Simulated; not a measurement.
# HfO2: symmetry broken, then relaxed, part 2 of 2

The task, for HfO2: break the symmetry and see whether a relaxation comes back.

DFT PBE, scalar-relativistic, plane waves, PAW. The steps go on from the part before.

### Step 7. Relaxing from there

Contents of input.yaml:

```yaml
crystal:
  lattice:
    - [-0.3695923119, 2.6034343709, 2.4290314223]
    - [2.4292290497, -0.3997390825, 2.4591781928]
    - [2.1420597797, 2.3464118715, -0.1125698125]
  atoms:
    - { symbol: Hf, position: [-0.0312777339, 0.0316053508, 0.0383522574] }
    - { symbol: O, position: [0.264961184, 0.2491519512, 0.2155139977] }
    - { symbol: O, position: [0.7663165499, 0.719242698, 0.7461337449] }
basis:
  ecutwfc: 420
kpoints:
  mp_grid: { grid: [8, 8, 8] }
hamiltonian:
  xc: pbe
scf:
  occupations: { method: gaussian, width: 0.05 }
output:
  forces: true
  stress: true
  eigenvalues: true
relax:
  adjacent_minimum: "off"
  f_tol: 0.01
  max_steps: 80
  cell: { stress_tol: 0.1 }
```

The run is started by

```console
$ dft run input.yaml --threads 1 --pin off --max-ram 2560MiB --backend cpu --events-out ev --progress --plain --runs-dir out
```

What it wrote:

```text
Warning: RAYON_NUM_THREADS=1 ignored (pool sized by the plan → 1); use --threads N
Engine: dft, aarch64-unknown-linux-gnu
Pseudopotentials: kind: paw
Pseudopotential: Hf, paw, valence charge 26, recommended cutoff 420 eV (normal), Hf.paw
Pseudopotential: O, paw, valence charge 6, recommended cutoff 420 eV (normal), O.paw
Functional definition: PBE
  parameter kappa = 0.804
  parameter beta = 0.06672455060314922
  exchange = pbe_x(kappa = kappa, mu = beta*pi^2/3)
  correlation = pbe_c(beta = beta)
Crystal: 3 atoms, lattice volume = 32.467 Å³
Basis set: ecut = 420 eV, 625 PW (Γ), exchange–correlation on 48×48×48 points (8 copies of the dense FFT grid, shifted against one another)
Bands: 23, of which v1, the nominal top of the filled ones, is band 19 counted from 1 (18 counted from 0)
Symmetry: 1 space group operations
Space group: P1 (ITA 1), of the structure as read, at distance tolerance 3.2e-5 Å
k-points: 260 of 512 (time reversal used)
Non-local potential: Hf, projectors of the file, l = 0: 3, l = 1: 2, l = 2: 2, l = 3: 3
Non-local potential: O, projectors of the file, l = 0: 2, l = 1: 2, l = 2: 1
PAW form: soft (Blöchl's): semilocal exchange-correlation on the pseudo side does not see the compensation charge
PAW one-centre angular grid: Hf, 590 points (default); XC on 64 Gauss nodes
PAW one-centre angular grid: O, 110 points (default); XC on 64 Gauss nodes
Initial density: superposition of atomic densities (neutral atoms: chi_scale 0, normalization atom), corrected by the library's trained network
Initial wavefunctions: pseudopotential atomic-orbital guess
Functional: x = pbe(κ = 0.804, μ = 0.2195149727645171), c = pbe(β = 0.06672455060314922)
SCF iter   1: F=—  HF=-16860.252740 eV  |F-HF|=—  |Δ(HF+E_count)|=         —  Δρ=3.67e-3  dr2=2.58e-3  ethr=1.77e-3  ⟨swp⟩=5.1  Hψ=22206  notcnv=0
preconditioner: auto → none  [insulator: Δε(μ)=3.618 eV  Ē_g=18.073 eV  σ=0.050 eV  W_gap=1.00  n_scr=14 (ndim 8)  ℏωp=39.1 eV  f_vac=0.056  D(μ)=0.00/eV (n_scr^D=0)  ε∞_Penn≈5.7]
SCF iter   2: F=—  HF=-16860.253251 eV  |F-HF|=—  |Δ(HF+E_count)|=   5.11e-4  Δρ=1.86e-3  dr2=5.19e-4  ethr=6.79e-6  ⟨swp⟩=2.1  Hψ=12950  notcnv=0
SCF iter   3: F=—  HF=-16860.253494 eV  |F-HF|=—  |Δ(HF+E_count)|=   2.43e-4  Δρ=1.00e-3  dr2=2.07e-4  ethr=1.37e-6  ⟨swp⟩=2.0  Hψ=9880  notcnv=0
SCF iter   4: F=—  HF=-16860.253541 eV  |F-HF|=—  |Δ(HF+E_count)|=   4.70e-5  Δρ=2.93e-4  dr2=1.92e-5  ethr=5.45e-7  ⟨swp⟩=2.0  Hψ=9830  notcnv=0
SCF iter   5: F=—  HF=-16860.253551 eV  |F-HF|=—  |Δ(HF+E_count)|=   1.02e-5  Δρ=1.37e-4  dr2=4.77e-6  ethr=5.05e-8  ⟨swp⟩=2.0  Hψ=9905  notcnv=0
SCF iter   6: F=—  HF=-16860.253551 eV  |F-HF|=—  |Δ(HF+E_count)|=   2.97e-8  Δρ=3.89e-5  dr2=2.45e-7  ethr=1.25e-8  ⟨swp⟩=2.0  Hψ=9701  notcnv=0
SCF iter   7: F=-16860.253551 eV  HF=-16860.253551 eV  |F-HF|=2.99e-8  |Δ(HF+E_count)|=   2.52e-7  Δρ=1.23e-5  dr2=1.77e-8  ethr=2.63e-10  ⟨swp⟩=5.5  Hψ=27429  notcnv=0
SCF 1 converged in 7 iterations: F = -16860.253551 eV  dr2 = 1.77e-8
relax step   1: F+E_penalty+E_count = -16860.25355117 eV  Δ(F+E_penalty+E_count) = +0.000e0 eV  max|allowed force component| = 3.391e0 eV/Å  Δτ_max = 0.0000 Å  P = +25.936 GPa  Ω = 32.467 Å³  (7 SCF iters, dr2 threshold 1.00e-7 eV, accepted)
Crystal: 3 atoms, lattice volume = 34.057 Å³
Basis set: ecut = 420 eV, 663 PW (Γ), exchange–correlation on 48×48×48 points (8 copies of the dense FFT grid, shifted against one another)
Initial density: handed on by an earlier stage of this run
Initial wavefunctions: those handed on with the density
iter 1 solved again at ethr=1.50e-4 eV; its pass at ethr=3.10e-3 eV (dr2=5.72e-2 eV) is discarded
SCF iter   1: F=—  HF=-16860.937690 eV  |F-HF|=—  |Δ(HF+E_count)|=         —  Δρ=1.48e-2  dr2=5.72e-2  ethr=1.50e-4  ⟨swp⟩=1.0  Hψ=41886  notcnv=0
preconditioner: auto → none  [insulator: Δε(μ)=3.673 eV  Ē_g=17.870 eV  σ=0.050 eV  W_gap=1.00  n_scr=14 (ndim 8)  ℏωp=38.2 eV  f_vac=0.074  D(μ)=0.00/eV (n_scr^D=0)  ε∞_Penn≈5.6]
SCF iter   2: F=—  HF=-16860.918139 eV  |F-HF|=—  |Δ(HF+E_count)|=   1.96e-2  Δρ=5.35e-3  dr2=4.29e-3  ethr=1.50e-4  ⟨swp⟩=3.3  Hψ=12188  notcnv=0
SCF iter   3: F=—  HF=-16860.917820 eV  |F-HF|=—  |Δ(HF+E_count)|=   3.19e-4  Δρ=2.01e-3  dr2=8.17e-4  ethr=1.13e-5  ⟨swp⟩=2.0  Hψ=10920  notcnv=0
SCF iter   4: F=—  HF=-16860.917765 eV  |F-HF|=—  |Δ(HF+E_count)|=   5.49e-5  Δρ=1.16e-3  dr2=3.09e-4  ethr=2.15e-6  ⟨swp⟩=2.0  Hψ=9878  notcnv=0
SCF iter   5: F=—  HF=-16860.917733 eV  |F-HF|=—  |Δ(HF+E_count)|=   3.17e-5  Δρ=4.06e-4  dr2=2.32e-5  ethr=8.14e-7  ⟨swp⟩=2.0  Hψ=9593  notcnv=0
SCF iter   6: F=—  HF=-16860.917746 eV  |F-HF|=—  |Δ(HF+E_count)|=   1.26e-5  Δρ=1.22e-4  dr2=1.92e-6  ethr=6.10e-8  ⟨swp⟩=2.0  Hψ=10504  notcnv=0
SCF iter   7: F=—  HF=-16860.917747 eV  |F-HF|=—  |Δ(HF+E_count)|=   1.72e-6  Δρ=5.17e-5  dr2=5.69e-7  ethr=7.89e-10  ⟨swp⟩=7.9  Hψ=33381  notcnv=0
SCF iter   8: F=-16860.917747 eV  HF=-16860.917747 eV  |F-HF|=9.76e-9  |Δ(HF+E_count)|=   1.82e-8  Δρ=1.07e-5  dr2=1.56e-8  ethr=7.89e-10  ⟨swp⟩=5.9  Hψ=29448  notcnv=0
SCF 2 converged in 8 iterations: F = -16860.917747 eV  dr2 = 1.56e-8
relax step   2: F+E_penalty+E_count = -16860.91774725 eV  Δ(F+E_penalty+E_count) = -6.642e-1 eV  max|allowed force component| = 1.505e0 eV/Å  Δτ_max = 0.0568 Å  P = +4.250 GPa  Ω = 34.057 Å³  energy of the carried Pulay correction = -8.048e-3 eV  (8 SCF iters, dr2 threshold 3.00e-7 eV, accepted)
Crystal: 3 atoms, lattice volume = 33.778 Å³
Basis set: ecut = 420 eV, 651 PW (Γ), exchange–correlation on 48×48×48 points (8 copies of the dense FFT grid, shifted against one another)
iter 1 solved again at ethr=9.38e-5 eV; its pass at ethr=3.10e-3 eV (dr2=3.56e-2 eV) is discarded
SCF iter   1: F=—  HF=-16861.208697 eV  |F-HF|=—  |Δ(HF+E_count)|=         —  Δρ=1.35e-2  dr2=3.63e-2  ethr=9.38e-5  ⟨swp⟩=1.9  Hψ=44578  notcnv=0
preconditioner: auto → none  [insulator: Δε(μ)=3.722 eV  Ē_g=18.021 eV  σ=0.050 eV  W_gap=1.00  n_scr=14 (ndim 8)  ℏωp=38.3 eV  f_vac=0.067  D(μ)=0.00/eV (n_scr^D=0)  ε∞_Penn≈5.5]
SCF iter   2: F=—  HF=-16861.198106 eV  |F-HF|=—  |Δ(HF+E_count)|=   1.06e-2  Δρ=5.67e-3  dr2=3.81e-3  ethr=9.38e-5  ⟨swp⟩=3.0  Hψ=12541  notcnv=0
SCF iter   3: F=—  HF=-16861.198211 eV  |F-HF|=—  |Δ(HF+E_count)|=   1.05e-4  Δρ=2.22e-3  dr2=1.05e-3  ethr=1.00e-5  ⟨swp⟩=2.0  Hψ=10777  notcnv=0
SCF iter   4: F=—  HF=-16861.198159 eV  |F-HF|=—  |Δ(HF+E_count)|=   5.17e-5  Δρ=1.28e-3  dr2=3.98e-4  ethr=2.76e-6  ⟨swp⟩=2.0  Hψ=9873  notcnv=0
SCF iter   5: F=—  HF=-16861.198100 eV  |F-HF|=—  |Δ(HF+E_count)|=   5.96e-5  Δρ=3.76e-4  dr2=2.59e-5  ethr=1.05e-6  ⟨swp⟩=2.0  Hψ=7713  notcnv=0
SCF iter   6: F=—  HF=-16861.198099 eV  |F-HF|=—  |Δ(HF+E_count)|=   2.14e-7  Δρ=1.59e-4  dr2=5.98e-6  ethr=6.82e-8  ⟨swp⟩=2.0  Hψ=10904  notcnv=0
SCF iter   7: F=-16861.198099 eV  HF=-16861.198099 eV  |F-HF|=8.45e-8  |Δ(HF+E_count)|=   2.24e-7  Δρ=3.85e-5  dr2=1.84e-7  ethr=7.89e-10  ⟨swp⟩=6.6  Hψ=40409  notcnv=0
SCF 3 converged in 7 iterations: F = -16861.198099 eV  dr2 = 1.84e-7
relax step   3: F+E_penalty+E_count = -16861.19809931 eV  Δ(F+E_penalty+E_count) = -2.804e-1 eV  max|allowed force component| = 6.722e-1 eV/Å  Δτ_max = 0.0432 Å  P = -0.614 GPa  Ω = 33.778 Å³  energy of the carried Pulay correction = -6.666e-3 eV  (7 SCF iters, dr2 threshold 3.00e-7 eV, accepted)
[... from here on, the SCF cycles and remarks between the steps are left out ...]
relax step   4: F+E_penalty+E_count = -16861.34615433 eV  Δ(F+E_penalty+E_count) = -1.481e-1 eV  max|allowed force component| = 1.831e-1 eV/Å  Δτ_max = 0.0947 Å  P = +0.157 GPa  Ω = 32.905 Å³  energy of the carried Pulay correction = -2.254e-3 eV  (7 SCF iters, dr2 threshold 3.00e-7 eV, accepted)
relax step   5: F+E_penalty+E_count = -16861.35080498 eV  Δ(F+E_penalty+E_count) = -4.651e-3 eV  max|allowed force component| = 6.417e-3 eV/Å  Δτ_max = 0.0269 Å  P = -0.097 GPa  Ω = 32.894 Å³  energy of the carried Pulay correction = -2.199e-3 eV  (7 SCF iters, dr2 threshold 3.00e-7 eV, accepted)
relax step   6: F+E_penalty+E_count = -16861.35087244 eV  Δ(F+E_penalty+E_count) = -6.746e-5 eV  max|allowed force component| = 1.382e-3 eV/Å  Δτ_max = 0.0008 Å  P = -0.005 GPa  Ω = 32.883 Å³  energy of the carried Pulay correction = -2.142e-3 eV  (5 SCF iters, dr2 threshold 3.12e-8 eV, accepted)
relax step   7: F+E_penalty+E_count = -16861.40065990 eV  Δ(F+E_penalty+E_count) = -4.979e-2 eV  max|allowed force component| = 1.146e-2 eV/Å  Δτ_max = 0.0000 Å  P = +1.849 GPa  Ω = 32.883 Å³  stress off target by 4.60e0 GPa  SCF on the basis re-selected at this cell (its energy is not comparable with the rows above)  (8 SCF iters)
relax step   8: F+E_penalty+E_count = -16861.40803012 eV  Δ(F+E_penalty+E_count) = -7.370e-3 eV  max|allowed force component| = 1.243e-3 eV/Å  Δτ_max = 0.0090 Å  P = +0.149 GPa  Ω = 33.092 Å³  energy of the carried Pulay correction = -1.219e-3 eV  (6 SCF iters, dr2 threshold 3.00e-7 eV, accepted)
relax step   9: F+E_penalty+E_count = -16861.40807173 eV  Δ(F+E_penalty+E_count) = -4.161e-5 eV  max|allowed force component| = 9.362e-4 eV/Å  Δτ_max = 0.0016 Å  P = -0.012 GPa  Ω = 33.112 Å³  energy of the carried Pulay correction = -1.343e-3 eV  (5 SCF iters, dr2 threshold 3.00e-7 eV, accepted)
relax step  10: F+E_penalty+E_count = -16861.41020091 eV  Δ(F+E_penalty+E_count) = -2.129e-3 eV  max|allowed force component| = 9.385e-4 eV/Å  Δτ_max = 0.0000 Å  P = +0.030 GPa  Ω = 33.112 Å³  stress off target by 2.48e-1 GPa  SCF on the basis re-selected at this cell (its energy is not comparable with the rows above)  (6 SCF iters)
relax step  11: F+E_penalty+E_count = -16861.41024120 eV  Δ(F+E_penalty+E_count) = -4.029e-5 eV  max|allowed force component| = 1.755e-4 eV/Å  Δτ_max = 0.0010 Å  P = +0.002 GPa  Ω = 33.115 Å³  energy of the carried Pulay correction = -2.044e-5 eV  (5 SCF iters, dr2 threshold 1.54e-7 eV, accepted)
iter 1 solved again at ethr=3.17e-8 eV; its pass at ethr=3.10e-3 eV (dr2=1.20e-5 eV) is discarded
SCF iter   1: F=—  HF=-16861.410122 eV  |F-HF|=—  |Δ(HF+E_count)|=         —  Δρ=1.06e-5  dr2=6.02e-9  ethr=3.17e-8  ⟨swp⟩=3.2  Hψ=40603  notcnv=0
SCF iter   2: F=—  HF=-16861.410225 eV  |F-HF|=—  |Δ(HF+E_count)|=   1.03e-4  Δρ=7.33e-6  dr2=9.63e-9  ethr=1.59e-11  ⟨swp⟩=3.0  Hψ=14582  notcnv=0
SCF iter   3: F=—  HF=-16861.410225 eV  |F-HF|=—  |Δ(HF+E_count)|=  8.08e-10  Δρ=3.72e-6  dr2=5.66e-10  ethr=1.59e-11  ⟨swp⟩=2.0  Hψ=9840  notcnv=0
SCF iter   4: F=-16861.410225 eV  HF=-16861.410225 eV  |F-HF|=1.24e-10  |Δ(HF+E_count)|=   3.08e-9  Δρ=9.82e-7  dr2=1.03e-10  ethr=1.00e-12  ⟨swp⟩=3.5  Hψ=26889  notcnv=0
SCF 12 converged in 4 iterations: F = -16861.410225 eV  dr2 = 1.03e-10
relax step  12: F+E_penalty+E_count = -16861.41022468 eV  Δ(F+E_penalty+E_count) = +1.652e-5 eV  max|allowed force component| = 1.865e-4 eV/Å  Δτ_max = 0.0000 Å  P = +0.002 GPa  Ω = 33.115 Å³  stress off target by 2.77e-2 GPa  SCF on the basis re-selected at this cell (its energy is not comparable with the rows above)  (4 SCF iters)
basis re-selected at this cell: Δ(F+E_penalty+E_count) = +1.652e-5 eV, ΔP = +0.000 GPa vs the last step (what re-selecting the basis moved, of the pressure what is left beyond the Pulay correction that the steps carried, after the strain that the cell walked since its last selection, with what the two solves' SCF thresholds leave and, on support functions, any second-order correction that the steps lacked; it is no measure of the basis error at this ecutwfc). This SCF's stress stands 2.77e-2 GPa from its target on what of the cell is left free (relax.cell.stress_tol is 1.00e-1 GPa) and its largest allowed force component is 1.86e-4 eV/Å (relax.f_tol is 1.00e-2 eV/Å): within both
SCF converged after 4 iterations
Free energy (F): -16861.410225 eV
Harris-Foulkes:  -16861.410225 eV  (|F-HF|=1.24e-10)
Internal energy: -16861.410225 eV  (E = F + TS)
E sigma→0 (E₀):  -16861.410225 eV
Fermi energy:    17.602634 eV
--- Per-component energies (eV) ---
  E_band       = 40.233009
  E_kinetic    = 770.766927
  E_local      = -5782.415218  (includes V_loc(G=0)·N_el)
  E_nonlocal   = -1147.450291
  E_hartree    = 2649.070103
  E_xc         = -447.581185
  E_vxc        = -454.596198  (∫ρ·V_xc dr)
  E_paw        = -7242.406221  (= ΣΔE_a)
  E_vpaw       = 1355.782769  (= ΣTr[D̂ρ^β])
  E_aug_tail   = 0.005008  (compensation charges beyond the density's cutoff)
  E_ewald      = -5661.399348
  E_smearing   = -0.000000  (= −TS)
  E_closure    = 0.000000  (closes the sum)
  Σ components = -16861.410225   (vs F -16861.410225, Δ=0.00e0)
--- Forces (eV/Å), atoms counted from 1 ---
  atom   1  Hf    -0.00004415    -0.00004507     0.00001830
  atom   2  O     -0.00004623    -0.00014162    -0.00004114
  atom   3  O      0.00009037     0.00018641     0.00002276
  max |Σ_I F_I| component: 2.82e-7 eV/Å
--- Stress (GPa, compression-positive) ---
        0.005267       0.021659       0.006325
        0.021659       0.001227       0.005936
        0.006325       0.005936       0.000124
  P = ⅓ Tr σ = 0.0022 GPa (0.022 kbar)
--- Band table (eV; the first three rows and the last of 260) ---
  k-point 0: bands = ["-45.3797", "-13.9096", "-13.9096", "-13.9095", "-2.9434", "-0.1619", "4.7235", "4.7235", "4.7235", "4.7868", "4.7868", "4.7869", "4.9865", "10.4367", "10.4372", "10.4380", "15.1184", "15.1187", "15.1191", "19.5758", "19.5759", "21.3866", "25.9619"]
  k-point 1: bands = ["-45.3779", "-13.9735", "-13.9166", "-13.9165", "-2.7451", "-0.2991", "4.7265", "4.7265", "4.7273", "4.7815", "4.7815", "4.7870", "4.9431", "10.5874", "10.5884", "10.8547", "14.6596", "14.8397", "14.8401", "19.8536", "19.8539", "21.9979", "25.2887"]
  k-point 2: bands = ["-45.3733", "-14.1223", "-13.9334", "-13.9334", "-2.2738", "-0.5834", "4.7326", "4.7326", "4.7391", "4.7710", "4.7711", "4.7873", "4.8655", "10.9575", "10.9582", "11.8184", "13.7492", "14.3259", "14.3262", "20.2701", "20.2714", "22.6535", "24.7797"]
  k-point 259: bands = ["-45.3669", "-14.3207", "-13.9571", "-13.9571", "-1.7459", "-0.7517", "4.7330", "4.7331", "4.7556", "4.7669", "4.7669", "4.7878", "4.8072", "11.4581", "11.4583", "12.6563", "13.0421", "13.9092", "13.9102", "20.2821", "20.2835", "22.5775", "24.6908"]
--- Relaxed structure (9 steps of the walk, 9 accepted, 3 SCFs on fresh bases) ---
  F+E_penalty+E_count = -16861.41022468 eV   max|allowed force component| = 1.865e-4 eV/Å   (the final SCF, on the basis selected at the relaxed cell)
  cell:  # Å, volume = 33.1154 Å³
    - [-0.0005906194558338781, 2.54866833980603, 2.548676484203421]
    - [2.5486303646145543, -0.0005451323147418058, 2.5486644119837396]
    - [2.5483144048999193, 2.548367238554161, -0.0002523529589145562]
  atoms:
    - { symbol: Hf, position: [-5.003339946378551e-7, -5.341895201406105e-7, 3.0088690878593135e-6] }
    - { symbol: O, position: [0.2500270185490744, 0.25002351780069243, 0.24999002914460516] }
    - { symbol: O, position: [0.7499734817849201, 0.7499770163888272, 0.7500069619863068] }
```

Run time: 4.6 min. Hardware: 1 thread of Arm Neoverse V2, shared host; peak memory 0.48 GiB.

Relaxation path:

| step | E - E(step 1) (eV/cell) | largest force component (eV/Å) | pressure (GPa) | volume (Å³) |
| --- | --- | --- | --- | --- |
| 1 | 0.0000 | 3.3908 | 25.94 | 32.47 |
| 2 | -0.6642 | 1.5052 | 4.25 | 34.06 |
| 3 | -0.9445 | 0.6722 | -0.61 | 33.78 |
| 4 | -1.0926 | 0.1831 | 0.16 | 32.90 |
| 5 | -1.0973 | 0.0064 | -0.10 | 32.89 |
| 6 | -1.0973 | 0.0014 | 0.00 | 32.88 |
| 7 | -1.1471 | 0.0115 | 1.85 | 32.88 |
| 8 | -1.1545 | 0.0012 | 0.15 | 33.09 |
| 9 | -1.1545 | 0.0009 | -0.01 | 33.11 |
| 10 | -1.1566 | 0.0009 | 0.03 | 33.11 |
| 11 | -1.1567 | 0.0002 | 0.00 | 33.12 |
| 12 | -1.1567 | 0.0002 | 0.00 | 33.12 |

Step 1 is the start. Steps 7, 10, 12 each repeat the geometry before them on a plane-wave basis chosen anew, so the energy can jump there without any move.

|  | before | after | change |
| --- | --- | --- | --- |
| a (Å) | 3.580 | 3.604 | +0.7 % |
| b (Å) | 3.480 | 3.604 | +3.6 % |
| c (Å) | 3.179 | 3.604 | +13.4 % |
| α (°) | 68.86 | 60.01 | -12.9 % |
| β (°) | 63.69 | 60.01 | -5.8 % |
| γ (°) | 71.10 | 60.01 | -15.6 % |
| volume (Å³/atom) | 10.82 | 11.04 | +2.0 % |
| shortest distance (Å) | 1.836 | 2.207 | +20.2 % |
| space group (0.01 Å) | P1 | Fm-3m | changed |

### Step 8. What came out

This closing draws on all 2 parts. Changes of volume or cell count from the first structure of part 1.

| quantity | value |
| --- | --- |
| cost of the disturbance | 385.5 meV/atom |
| end of the relaxation, from the reference | -0.0 meV/atom |
| final space group | Fm-3m (tolerance 0.05 Å; reference Fm-3m) |
| volume change | -0.00 % |
| step 5, run with pseudopotentials.kind nc, spin_polarized true, spin_orbit true (against step 4) | refused |

It comes back to the reference (within 1.5 meV/atom), so the structure resists this disturbance. These runs have no spin-orbit coupling; with Hf it would split and shift bands.
